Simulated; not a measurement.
# H6PtC2: from a guess to a relaxed structure, part 3 of 4

Where does this trial cell of H6PtC2 go when cell and atoms are let free?

DFT PBE, scalar-relativistic, plane waves, PAW. Earlier steps stand in the parts before.

### Step 5. Relaxation on the finer mesh

The end of the coarse run is made exact in the group found at a tolerance of 0.06 Å and reduced to its primitive cell.

The input, input.yaml:

```yaml
crystal:
  lattice:
    - [0.0, 2.925550623, 2.925550623]
    - [2.925550623, 0.0, 2.925550623]
    - [2.925550623, 2.925550623, 0.0]
  atoms:
    - { symbol: H, position: [0.6880488381, 0.3119511619, 0.6880488381] }
    - { symbol: H, position: [0.3119511619, 0.3119511619, 0.6880488381] }
    - { symbol: H, position: [0.6880488381, 0.6880488381, 0.3119511619] }
    - { symbol: H, position: [0.3119511619, 0.6880488381, 0.3119511619] }
    - { symbol: H, position: [0.3119511619, 0.6880488381, 0.6880488381] }
    - { symbol: H, position: [0.6880488381, 0.3119511619, 0.3119511619] }
    - { symbol: Pt, position: [0.0, 0.0, 0.0] }
    - { symbol: C, position: [0.25, 0.25, 0.25] }
    - { symbol: C, position: [0.75, 0.75, 0.75] }
basis:
  ecutwfc: 420
kpoints:
  mp_grid: { grid: [12, 12, 12] }
hamiltonian:
  xc: pbe
scf:
  occupations: { method: gaussian, width: 0.1 }
output:
  forces: true
  stress: true
  eigenvalues: true
  write_density: true
  write_potential: true
  elf: true
  volumetric_format: npy
relax:
  adjacent_minimum: "off"
  f_tol: 0.01
  max_steps: 80
  cell: { stress_tol: 0.05 }
```

The run is started by

```bash
$ dft run input.yaml --threads 1 --pin off --max-ram 2560MiB --backend cpu --events-out ev --progress --plain --runs-dir out
```

Standard output:

```text
Warning: RAYON_NUM_THREADS=1 ignored (pool sized by the plan → 1); use --threads N
Engine: dft, x86_64-unknown-linux-gnu
Pseudopotentials: kind: paw
Pseudopotential: H, paw, valence charge 1, recommended cutoff 420 eV (normal), H.paw
Pseudopotential: Pt, paw, valence charge 18, recommended cutoff 420 eV (normal), Pt.paw
Pseudopotential: C, paw, valence charge 4, recommended cutoff 420 eV (normal), C.paw
Functional definition: PBE
  parameter kappa = 0.804
  parameter beta = 0.06672455060314922
  exchange = pbe_x(kappa = kappa, mu = beta*pi^2/3)
  correlation = pbe_c(beta = beta)
Crystal: 9 atoms, lattice volume = 50.079 Å³
Basis set: ecut = 420 eV, 941 PW (Γ), exchange–correlation on 60×60×60 points (8 copies of the dense FFT grid, shifted against one another)
Bands: 25, of which v1, the nominal top of the filled ones, is band 16 counted from 1 (15 counted from 0)
Symmetry: 48 space group operations
Space group: Fm-3m (ITA 225), of the structure as read, at distance tolerance 3.7e-5 Å
k-points: 72 of 1728
Non-local potential: H, projectors of the file, l = 0: 2, l = 1: 1
Non-local potential: Pt, projectors of the file, l = 0: 3, l = 1: 2, l = 2: 2, l = 3: 1
Non-local potential: C, projectors of the file, l = 0: 2, l = 1: 2, l = 2: 1
PAW form: soft (Blöchl's): semilocal exchange-correlation on the pseudo side does not see the compensation charge
PAW one-centre angular grid: H, 110 points (default); XC on 64 Gauss nodes
PAW one-centre angular grid: Pt, 590 points (default); XC on 64 Gauss nodes
PAW one-centre angular grid: C, 110 points (default); XC on 64 Gauss nodes
Initial density: superposition of atomic densities (neutral atoms: chi_scale 0, normalization atom), corrected by the library's trained network
Initial wavefunctions: pseudopotential atomic-orbital guess
Functional: x = pbe(κ = 0.804, μ = 0.2195149727645171), c = pbe(β = 0.06672455060314922)
SCF iter   1: F=—  HF=-13105.460126 eV  |F-HF|=—  |Δ(HF+E_count)|=         —  Δρ=1.67e-2  dr2=2.72e-1  ethr=1.77e-3  ⟨swp⟩=5.1  Hψ=7466  notcnv=0  defer=1
preconditioner: auto → Kerker (q_TF=auto, 2.532 Å⁻¹)  [metal: Δε(μ)=0.025 eV  Ē_g=10.517 eV  σ=0.100 eV  W_gap=0.14  n_scr=14 (ndim 8)  ℏωp=25.7 eV  f_vac=0.000  D(μ)=3.11/eV (n_scr^D=26)]
SCF iter   2: F=—  HF=-13105.430362 eV  |F-HF|=—  |Δ(HF+E_count)|=   2.98e-2  Δρ=9.01e-3  dr2=8.51e-2  ethr=8.49e-4  ⟨swp⟩=1.0  Hψ=2377  notcnv=0  defer=5
SCF iter   3: F=—  HF=-13105.413990 eV  |F-HF|=—  |Δ(HF+E_count)|=   1.64e-2  Δρ=1.58e-3  dr2=2.37e-3  ethr=2.66e-4  ⟨swp⟩=1.2  Hψ=1791  notcnv=0  defer=5
SCF iter   4: F=—  HF=-13105.413303 eV  |F-HF|=—  |Δ(HF+E_count)|=   6.87e-4  Δρ=2.46e-4  dr2=2.14e-5  ethr=7.41e-6  ⟨swp⟩=2.4  Hψ=2385  notcnv=0  defer=5
SCF iter   5: F=—  HF=-13105.413304 eV  |F-HF|=—  |Δ(HF+E_count)|=   1.04e-6  Δρ=5.18e-5  dr2=1.00e-6  ethr=6.68e-8  ⟨swp⟩=2.4  Hψ=2763  notcnv=0  defer=5
SCF iter   6: F=-13105.413304 eV  HF=-13105.413304 eV  |F-HF|=5.64e-8  |Δ(HF+E_count)|=   1.36e-7  Δρ=1.38e-5  dr2=8.89e-8  ethr=3.13e-10  ⟨swp⟩=11.2  Hψ=11492  notcnv=0
SCF 1 converged in 6 iterations: F = -13105.413304 eV  dr2 = 8.89e-8
relax step   1: F+E_penalty+E_count = -13105.41330414 eV  Δ(F+E_penalty+E_count) = +0.000e0 eV  max|allowed force component| = 4.485e-2 eV/Å  Δτ_max = 0.0000 Å  P = +0.504 GPa  Ω = 50.079 Å³  (6 SCF iters, dr2 threshold 1.00e-7 eV, accepted)
Crystal: 9 atoms, lattice volume = 50.836 Å³
Basis set: ecut = 420 eV, 965 PW (Γ), exchange–correlation on 60×60×60 points (8 copies of the dense FFT grid, shifted against one another)
Initial density: handed on by an earlier stage of this run
Initial wavefunctions: those handed on with the density
iter 1 solved again at ethr=4.21e-5 eV; its pass at ethr=3.10e-3 eV (dr2=1.35e-2 eV) is discarded
SCF iter   1: F=—  HF=-13105.416479 eV  |F-HF|=—  |Δ(HF+E_count)|=         —  Δρ=3.90e-3  dr2=1.41e-2  ethr=4.21e-5  ⟨swp⟩=1.0  Hψ=8826  notcnv=0
preconditioner: auto → Kerker (q_TF=auto, 2.526 Å⁻¹)  [metal: Δε(μ)=0.021 eV  Ē_g=10.494 eV  σ=0.100 eV  W_gap=0.12  n_scr=14 (ndim 8)  ℏωp=25.5 eV  f_vac=0.000  D(μ)=3.23/eV (n_scr^D=26)]
SCF iter   2: F=—  HF=-13105.414940 eV  |F-HF|=—  |Δ(HF+E_count)|=   1.54e-3  Δρ=2.26e-3  dr2=4.90e-3  ethr=4.21e-5  ⟨swp⟩=1.0  Hψ=1800  notcnv=0
SCF iter   3: F=—  HF=-13105.413985 eV  |F-HF|=—  |Δ(HF+E_count)|=   9.55e-4  Δρ=2.75e-4  dr2=5.19e-5  ethr=1.53e-5  ⟨swp⟩=1.0  Hψ=1800  notcnv=0
SCF iter   4: F=—  HF=-13105.413968 eV  |F-HF|=—  |Δ(HF+E_count)|=   1.72e-5  Δρ=5.21e-5  dr2=1.55e-6  ethr=1.62e-7  ⟨swp⟩=2.5  Hψ=2703  notcnv=0
iter 5 did not close the SCF: its close was put off for the readings that it lacked (scf_convergence_deferred on its scf_iter line)
SCF iter   5: F=-13105.413967 eV  HF=-13105.413967 eV  |F-HF|=1.13e-8  |Δ(HF+E_count)|=   8.43e-8  Δρ=1.00e-5  dr2=4.13e-8  ethr=4.85e-9  ⟨swp⟩=2.3  Hψ=2425  notcnv=0
SCF iter   6: F=-13105.413967 eV  HF=-13105.413967 eV  |F-HF|=3.46e-10  |Δ(HF+E_count)|=   4.13e-9  Δρ=1.88e-6  dr2=7.92e-10  ethr=1.29e-10  ⟨swp⟩=4.5  Hψ=8563  notcnv=0
SCF 2 converged in 6 iterations: F = -13105.413967 eV  dr2 = 7.92e-10
relax step   2: F+E_penalty+E_count = -13105.41396749 eV  Δ(F+E_penalty+E_count) = -6.634e-4 eV  max|allowed force component| = 1.729e-2 eV/Å  Δτ_max = 0.0170 Å  P = -0.637 GPa  Ω = 50.836 Å³  energy of the carried Pulay correction = -1.993e-3 eV  (6 SCF iters, dr2 threshold 6.35e-7 eV, accepted)
Crystal: 9 atoms, lattice volume = 50.616 Å³
iter 1 solved again at ethr=2.54e-6 eV; its pass at ethr=3.10e-3 eV (dr2=8.12e-4 eV) is discarded
SCF iter   1: F=—  HF=-13105.415030 eV  |F-HF|=—  |Δ(HF+E_count)|=         —  Δρ=1.03e-3  dr2=8.40e-4  ethr=2.54e-6  ⟨swp⟩=1.0  Hψ=7079  notcnv=0
preconditioner: auto → Kerker (q_TF=auto, 2.528 Å⁻¹)  [metal: Δε(μ)=0.025 eV  Ē_g=10.515 eV  σ=0.100 eV  W_gap=0.14  n_scr=14 (ndim 8)  ℏωp=25.6 eV  f_vac=0.000  D(μ)=3.26/eV (n_scr^D=26)]
SCF iter   2: F=—  HF=-13105.414940 eV  |F-HF|=—  |Δ(HF+E_count)|=   9.05e-5  Δρ=5.53e-4  dr2=2.44e-4  ethr=2.54e-6  ⟨swp⟩=1.0  Hψ=1800  notcnv=0
SCF iter   3: F=—  HF=-13105.414902 eV  |F-HF|=—  |Δ(HF+E_count)|=   3.71e-5  Δρ=7.31e-5  dr2=2.28e-6  ethr=7.63e-7  ⟨swp⟩=1.0  Hψ=1800  notcnv=0
iter 4 did not close the SCF: its close was put off for the readings that it lacked (scf_convergence_deferred on its scf_iter line)
SCF iter   4: F=-13105.414902 eV  HF=-13105.414902 eV  |F-HF|=1.37e-7  |Δ(HF+E_count)|=   3.69e-7  Δρ=1.76e-5  dr2=1.82e-7  ethr=7.13e-9  ⟨swp⟩=2.1  Hψ=2904  notcnv=0
iter 5 did not close the SCF: its close was put off for the readings that it lacked (scf_convergence_deferred on its scf_iter line)
SCF iter   5: F=-13105.414902 eV  HF=-13105.414902 eV  |F-HF|=9.00e-9  |Δ(HF+E_count)|=   2.32e-8  Δρ=5.60e-6  dr2=1.41e-8  ethr=5.69e-10  ⟨swp⟩=2.5  Hψ=2899  notcnv=0
SCF iter   6: F=-13105.414902 eV  HF=-13105.414902 eV  |F-HF|=5.82e-11  |Δ(HF+E_count)|=   3.36e-9  Δρ=7.82e-7  dr2=2.50e-10  ethr=4.42e-11  ⟨swp⟩=4.3  Hψ=8316  notcnv=0
SCF 3 converged in 6 iterations: F = -13105.414902 eV  dr2 = 2.50e-10
relax step   3: F+E_penalty+E_count = -13105.41490205 eV  Δ(F+E_penalty+E_count) = -9.346e-4 eV  max|allowed force component| = 8.916e-3 eV/Å  Δτ_max = 0.0019 Å  P = +0.188 GPa  Ω = 50.616 Å³  energy of the carried Pulay correction = -1.417e-3 eV  (6 SCF iters, dr2 threshold 9.00e-7 eV, accepted)
Crystal: 9 atoms, lattice volume = 50.644 Å³
iter 1 solved again at ethr=5.03e-8 eV; its pass at ethr=3.10e-3 eV (dr2=1.61e-5 eV) is discarded
SCF iter   1: F=—  HF=-13105.414886 eV  |F-HF|=—  |Δ(HF+E_count)|=         —  Δρ=2.10e-4  dr2=1.74e-5  ethr=5.03e-8  ⟨swp⟩=1.6  Hψ=7730  notcnv=0
preconditioner: auto → Kerker (q_TF=auto, 2.527 Å⁻¹)  [metal: Δε(μ)=0.025 eV  Ē_g=10.511 eV  σ=0.100 eV  W_gap=0.14  n_scr=14 (ndim 8)  ℏωp=25.6 eV  f_vac=0.000  D(μ)=3.25/eV (n_scr^D=26)]
SCF iter   2: F=—  HF=-13105.414882 eV  |F-HF|=—  |Δ(HF+E_count)|=   4.13e-6  Δρ=1.17e-4  dr2=4.84e-6  ethr=5.03e-8  ⟨swp⟩=1.0  Hψ=1800  notcnv=0
SCF iter   3: F=—  HF=-13105.414881 eV  |F-HF|=—  |Δ(HF+E_count)|=   8.26e-7  Δρ=1.65e-5  dr2=9.91e-8  ethr=1.51e-8  ⟨swp⟩=1.0  Hψ=1800  notcnv=0
iter 4 did not close the SCF: its close was put off for the readings that it lacked (scf_convergence_deferred on its scf_iter line)
SCF iter   4: F=-13105.414881 eV  HF=-13105.414881 eV  |F-HF|=2.91e-10  |Δ(HF+E_count)|=   2.01e-8  Δρ=2.92e-6  dr2=2.70e-9  ethr=3.10e-10  ⟨swp⟩=1.4  Hψ=2088  notcnv=0
iter 5 did not close the SCF: its close was put off for the readings that it lacked (scf_convergence_deferred on its scf_iter line)
SCF iter   5: F=-13105.414881 eV  HF=-13105.414881 eV  |F-HF|=1.06e-10  |Δ(HF+E_count)|=  2.00e-11  Δρ=5.44e-7  dr2=1.59e-10  ethr=8.43e-12  ⟨swp⟩=2.7  Hψ=3050  notcnv=0
SCF iter   6: F=-13105.414881 eV  HF=-13105.414881 eV  |F-HF|=7.28e-12  |Δ(HF+E_count)|=  7.28e-12  Δρ=9.12e-8  dr2=3.98e-12  ethr=1.00e-12  ⟨swp⟩=4.0  Hψ=6813  notcnv=0
SCF 4 converged in 6 iterations: F = -13105.414881 eV  dr2 = 3.98e-12
relax step   4: F+E_penalty+E_count = -13105.41488097 eV  Δ(F+E_penalty+E_count) = +2.109e-5 eV  max|allowed force component| = 2.438e-4 eV/Å  Δτ_max = 0.0013 Å  P = -0.004 GPa  Ω = 50.644 Å³  energy of the carried Pulay correction = -1.491e-3 eV  (6 SCF iters, accepted)
Initial wavefunctions: pseudopotential atomic-orbital guess (no wavefunctions were taken with the density)
iter 1 solved again at ethr=5.84e-8 eV; its pass at ethr=3.10e-3 eV (dr2=1.87e-5 eV) is discarded
SCF iter   1: F=—  HF=-13105.416506 eV  |F-HF|=—  |Δ(HF+E_count)|=         —  Δρ=8.74e-5  dr2=2.69e-7  ethr=5.84e-8  ⟨swp⟩=3.0  Hψ=11789  notcnv=0
SCF iter   2: F=—  HF=-13105.416516 eV  |F-HF|=—  |Δ(HF+E_count)|=   9.34e-6  Δρ=4.55e-5  dr2=7.39e-8  ethr=8.41e-10  ⟨swp⟩=2.1  Hψ=2686  notcnv=0
SCF iter   3: F=—  HF=-13105.416518 eV  |F-HF|=—  |Δ(HF+E_count)|=   2.29e-6  Δρ=1.34e-6  dr2=3.06e-10  ethr=2.31e-10  ⟨swp⟩=2.0  Hψ=2680  notcnv=0
iter 4 did not close the SCF: its close was put off for the readings that it lacked (scf_convergence_deferred on its scf_iter line)
SCF iter   4: F=-13105.416518 eV  HF=-13105.416518 eV  |F-HF|=1.46e-11  |Δ(HF+E_count)|=  6.24e-10  Δρ=1.56e-7  dr2=1.25e-11  ethr=1.00e-12  ⟨swp⟩=2.6  Hψ=2911  notcnv=0
iter 5 did not close the SCF: its close was put off for the readings that it lacked (scf_convergence_deferred on its scf_iter line)
SCF iter   5: F=-13105.416518 eV  HF=-13105.416518 eV  |F-HF|=3.64e-12  |Δ(HF+E_count)|=  5.46e-12  Δρ=2.84e-8  dr2=5.19e-13  ethr=1.00e-12  ⟨swp⟩=1.0  Hψ=1800  notcnv=0
iter 6 did not close the SCF: its close was put off for the readings that it lacked (scf_convergence_deferred on its scf_iter line)
SCF iter   6: F=-13105.416518 eV  HF=-13105.416518 eV  |F-HF|=5.46e-12  |Δ(HF+E_count)|=  7.28e-12  Δρ=6.52e-9  dr2=1.97e-14  ethr=1.00e-12  ⟨swp⟩=1.0  Hψ=1800  notcnv=0
iter 7 did not close the SCF: its close was put off for the readings that it lacked (scf_convergence_deferred on its scf_iter line)
SCF iter   7: F=-13105.416518 eV  HF=-13105.416518 eV  |F-HF|=0.00e0  |Δ(HF+E_count)|=  7.28e-12  Δρ=1.95e-9  dr2=2.39e-15  ethr=1.00e-12  ⟨swp⟩=1.0  Hψ=1800  notcnv=0
SCF iter   8: F=-13105.416518 eV  HF=-13105.416518 eV  |F-HF|=3.64e-12  |Δ(HF+E_count)|=  1.82e-12  Δρ=2.88e-10  dr2=1.61e-17  ethr=1.00e-12  ⟨swp⟩=1.3  Hψ=3940  notcnv=0
SCF 5 converged in 8 iterations: F = -13105.416518 eV  dr2 = 1.61e-17
relax step   5: F+E_penalty+E_count = -13105.41651797 eV  Δ(F+E_penalty+E_count) = -1.637e-3 eV  max|allowed force component| = 5.236e-4 eV/Å  Δτ_max = 0.0000 Å  P = +0.020 GPa  Ω = 50.644 Å³  stress off target by 1.96e-2 GPa  SCF on the basis re-selected at this cell (its energy is not comparable with the rows above)  (8 SCF iters)
basis re-selected at this cell: Δ(F+E_penalty+E_count) = -1.637e-3 eV, ΔP = +0.023 GPa vs the last step (what re-selecting the basis moved, of the pressure what is left beyond the Pulay correction that the steps carried, after the strain that the cell walked since its last selection, with what the two solves' SCF thresholds leave and, on support functions, any second-order correction that the steps lacked; it is no measure of the basis error at this ecutwfc). This SCF's stress stands 1.96e-2 GPa from its target on what of the cell is left free (relax.cell.stress_tol is 5.00e-2 GPa) and its largest allowed force component is 5.24e-4 eV/Å (relax.f_tol is 1.00e-2 eV/Å): within both
SCF converged after 8 iterations
Free energy (F): -13105.416518 eV
Harris-Foulkes:  -13105.416518 eV  (|F-HF|=3.64e-12)
Internal energy: -13105.400272 eV  (E = F + TS)
E sigma→0 (E₀):  -13105.408395 eV
Entropy (-TS):   -0.016246 eV (-1.805 meV/atom)
Fermi energy:    11.389768 eV
--- Per-component energies (eV) ---
  E_band       = -310.810565
  E_kinetic    = 863.861025
  E_local      = -2469.352963  (includes V_loc(G=0)·N_el)
  E_nonlocal   = 263.137828
  E_hartree    = 906.758841
  E_xc         = -405.715617
  E_vxc        = -484.047649  (∫ρ·V_xc dr)
  E_paw        = -9649.546961  (= ΣΔE_a)
  E_vpaw       = -297.920709  (= ΣTr[D̂ρ^β])
  E_aug_tail   = -0.005780  (compensation charges beyond the density's cutoff)
  E_ewald      = -2614.536645
  E_smearing   = -0.016246  (= −TS)
  E_closure    = 0.000000  (closes the sum)
  Σ components = -13105.416518   (vs F -13105.416518, Δ=0.00e0)
--- Forces (eV/Å), atoms counted from 1 ---
  atom   1  H     -0.00000000    -0.00052362     0.00000000
  atom   2  H      0.00000000     0.00000000     0.00052362
  atom   3  H     -0.00000000     0.00000000    -0.00052362
  atom   4  H      0.00000000     0.00052362     0.00000000
  atom   5  H     -0.00052362    -0.00000000    -0.00000000
  atom   6  H      0.00052362    -0.00000000     0.00000000
  atom   7  Pt    -0.00000000     0.00000000     0.00000000
  atom   8  C      0.00000000    -0.00000000     0.00000000
  atom   9  C      0.00000000     0.00000000    -0.00000000
  max |Σ_I F_I| component: 9.25e-18 eV/Å
--- Stress (GPa, compression-positive) ---
        0.019585      -0.000000      -0.000000
       -0.000000       0.019585      -0.000000
       -0.000000      -0.000000       0.019585
  P = ⅓ Tr σ = 0.0196 GPa (0.196 kbar)
--- Band table (eV; the first three rows and the last of 72) ---
  k-point 0: bands = ["-88.8647", "-43.0607", "-43.0607", "-43.0607", "-4.1931", "2.9859", "4.8127", "4.8127", "4.8127", "5.0014", "5.0014", "7.3711", "8.1088", "8.1088", "8.1088", "10.9495", "10.9495", "10.9495", "12.0225", "12.0225", "12.0225", "15.2881", "17.8822", "17.8822", "25.6454"]
  k-point 1: bands = ["-88.8647", "-43.0609", "-43.0607", "-43.0607", "-4.1056", "2.7015", "4.7763", "4.7763", "4.9501", "4.9501", "5.0394", "6.8338", "8.3228", "8.3228", "8.4252", "10.6760", "10.7607", "10.7607", "12.1656", "12.1656", "12.4177", "15.7092", "17.8192", "17.8192", "25.2343"]
  k-point 2: bands = ["-88.8647", "-43.0615", "-43.0608", "-43.0608", "-3.8453", "2.0892", "4.4808", "4.4808", "5.0880", "5.0880", "5.1391", "6.6308", "7.9095", "8.7881", "8.7881", "10.4148", "10.4148", "11.2390", "12.4479", "12.4479", "12.7339", "16.7630", "17.6197", "17.6197", "24.3101"]
  k-point 71: bands = ["-88.8647", "-43.0628", "-43.0628", "-43.0619", "-0.0592", "-0.0592", "0.0590", "2.2528", "5.2248", "5.9683", "5.9683", "6.6211", "6.9143", "9.3350", "9.3350", "10.7249", "11.8239", "13.1416", "13.4319", "14.1552", "14.1552", "15.8779", "16.0883", "22.9800", "22.9800"]
--- Relaxed structure (4 steps of the walk, 4 accepted, 1 SCFs on fresh bases) ---
  F+E_penalty+E_count = -13105.41651797 eV   max|allowed force component| = 5.236e-4 eV/Å   (the final SCF, on the basis selected at the relaxed cell)
  cell:  # Å, volume = 50.6445 Å³
    - [-7.085751733245423e-35, 2.936526783846256, 2.936526783846256]
    - [2.936526783846256, 1.7037650234994625e-34, 2.936526783846256]
    - [2.936526783846256, 2.936526783846256, -4.339027746762651e-34]
  atoms:
    - { symbol: H, position: [0.6910407976596261, 0.3089592023403739, 0.691040797659626] }
    - { symbol: H, position: [0.3089592023403737, 0.3089592023403737, 0.6910407976596262] }
    - { symbol: H, position: [0.6910407976596261, 0.6910407976596261, 0.3089592023403739] }
    - { symbol: H, position: [0.3089592023403737, 0.6910407976596262, 0.3089592023403738] }
    - { symbol: H, position: [0.3089592023403739, 0.6910407976596261, 0.691040797659626] }
    - { symbol: H, position: [0.6910407976596262, 0.3089592023403737, 0.3089592023403738] }
    - { symbol: Pt, position: [-5.764852262326513e-20, -1.3176805171032024e-19, 1.5647456140600534e-19] }
    - { symbol: C, position: [0.25, 0.25, 0.25] }
    - { symbol: C, position: [0.75, 0.75, 0.75] }
```

It took 22 s on 1 thread of Intel Xeon at 2.70GHz, shared host; peak memory 0.41 GiB.

Step by step:

| step | energy from step 1 (eV/cell) | largest force component (eV/Å) | pressure (GPa) | volume (Å³) |
| --- | --- | --- | --- | --- |
| 1 | 0.0000 | 0.0449 | 0.50 | 50.08 |
| 2 | -0.0007 | 0.0173 | -0.64 | 50.84 |
| 3 | -0.0016 | 0.0089 | 0.19 | 50.62 |
| 4 | -0.0016 | 0.0002 | 0.00 | 50.64 |
| 5 | -0.0032 | 0.0005 | 0.02 | 50.64 |

Step 1 is the start. Step 5 repeats the geometry before it on a plane-wave basis chosen anew for that cell, so its energy need not be comparable with the rows above.

Lengths and angles in the start's conventional setting:

|  | before | after | change |
| --- | --- | --- | --- |
| a (Å) | 5.851 | 5.873 | +0.4 % |
| b (Å) | 5.851 | 5.873 | +0.4 % |
| c (Å) | 5.851 | 5.873 | +0.4 % |
| volume (Å³/atom) | 5.56 | 5.63 | +1.1 % |
| shortest distance (Å) | 1.556 | 1.587 | +2.0 % |
| space group (0.01 Å) | Fm-3m | Fm-3m | same |

Forces and stress were held to the start's 48 operations: a distortion of lower symmetry was not tested.

The maps below are laid out on this run's own conventional cell (a, b, c = 5.873, 5.873, 5.873 Å).

Density in a lattice plane of the grid's cell (edges 5.87 and 5.87 Å, at 0.000 of the third edge), which holds H and Pt.

Ten even steps from '0' (0.12 e/Å³) to '9' (11.95 e/Å³):
```
874100000000000000000147
432000000000000000000023
110000000000000000000001
000000000000100000000000
000000000000000000000000
100000000000000000000000
000000000001110000000000
000000000023432000000000
000000000147874100000000
000001000258985200010000
000000000147874100000000
000000000023432000000000
000000000001110000000000
100000000000000000000000
000000000000000000000000
000000000000100000000000
110000000000000000000001
432000000000000000000023
874100000000000000000147
985200010000000001000258
```
Columns run along the first of these edges and rows up along the second, over one cell in 24 and 20 even steps from the bottom left corner. Atoms in the plane (fractional): H at (0.00, 0.31), H at (0.50, 0.81), H at (0.00, 0.69), H at (0.50, 0.19), H at (0.19, 0.50), H at (0.69, 1.00), H at (0.31, 0.00), H at (0.81, 0.50), Pt at (0.00, 0.00), Pt at (0.50, 0.50).

ELF in the same plane.

Ten even steps from '0' (0.06) to '9' (0.98):
```
665424799632223699742456
554322454335653345422345
332211111258985211111223
332210000279997200001223
885200000258885200000258
997200001223332210000279
985211111223332211111258
653345422345554322454335
223699742456665424799632
124899842466666424899842
223699742456665424799632
653345422345554322454335
985211111223332211111258
997200001223332210000279
885200000258885200000258
332210000279997200001223
332211111258985211111223
554322454335653345422345
665424799632223699742456
666424899842124899842466
```
Columns run along the first of these edges and rows up along the second, over one cell in 24 and 20 even steps from the bottom left corner. Atoms in the plane (fractional): H at (0.00, 0.31), H at (0.50, 0.81), H at (0.00, 0.69), H at (0.50, 0.19), H at (0.19, 0.50), H at (0.69, 1.00), H at (0.31, 0.00), H at (0.81, 0.50), Pt at (0.00, 0.00), Pt at (0.50, 0.50).

Both are smooth fields of the valence electrons: close to the nuclei they are not physical.

Outside the cores ELF peaks at 0.98 at H; 0.85 in the shell around C, 0.6 Å from C.

[end of part 3 of 4]
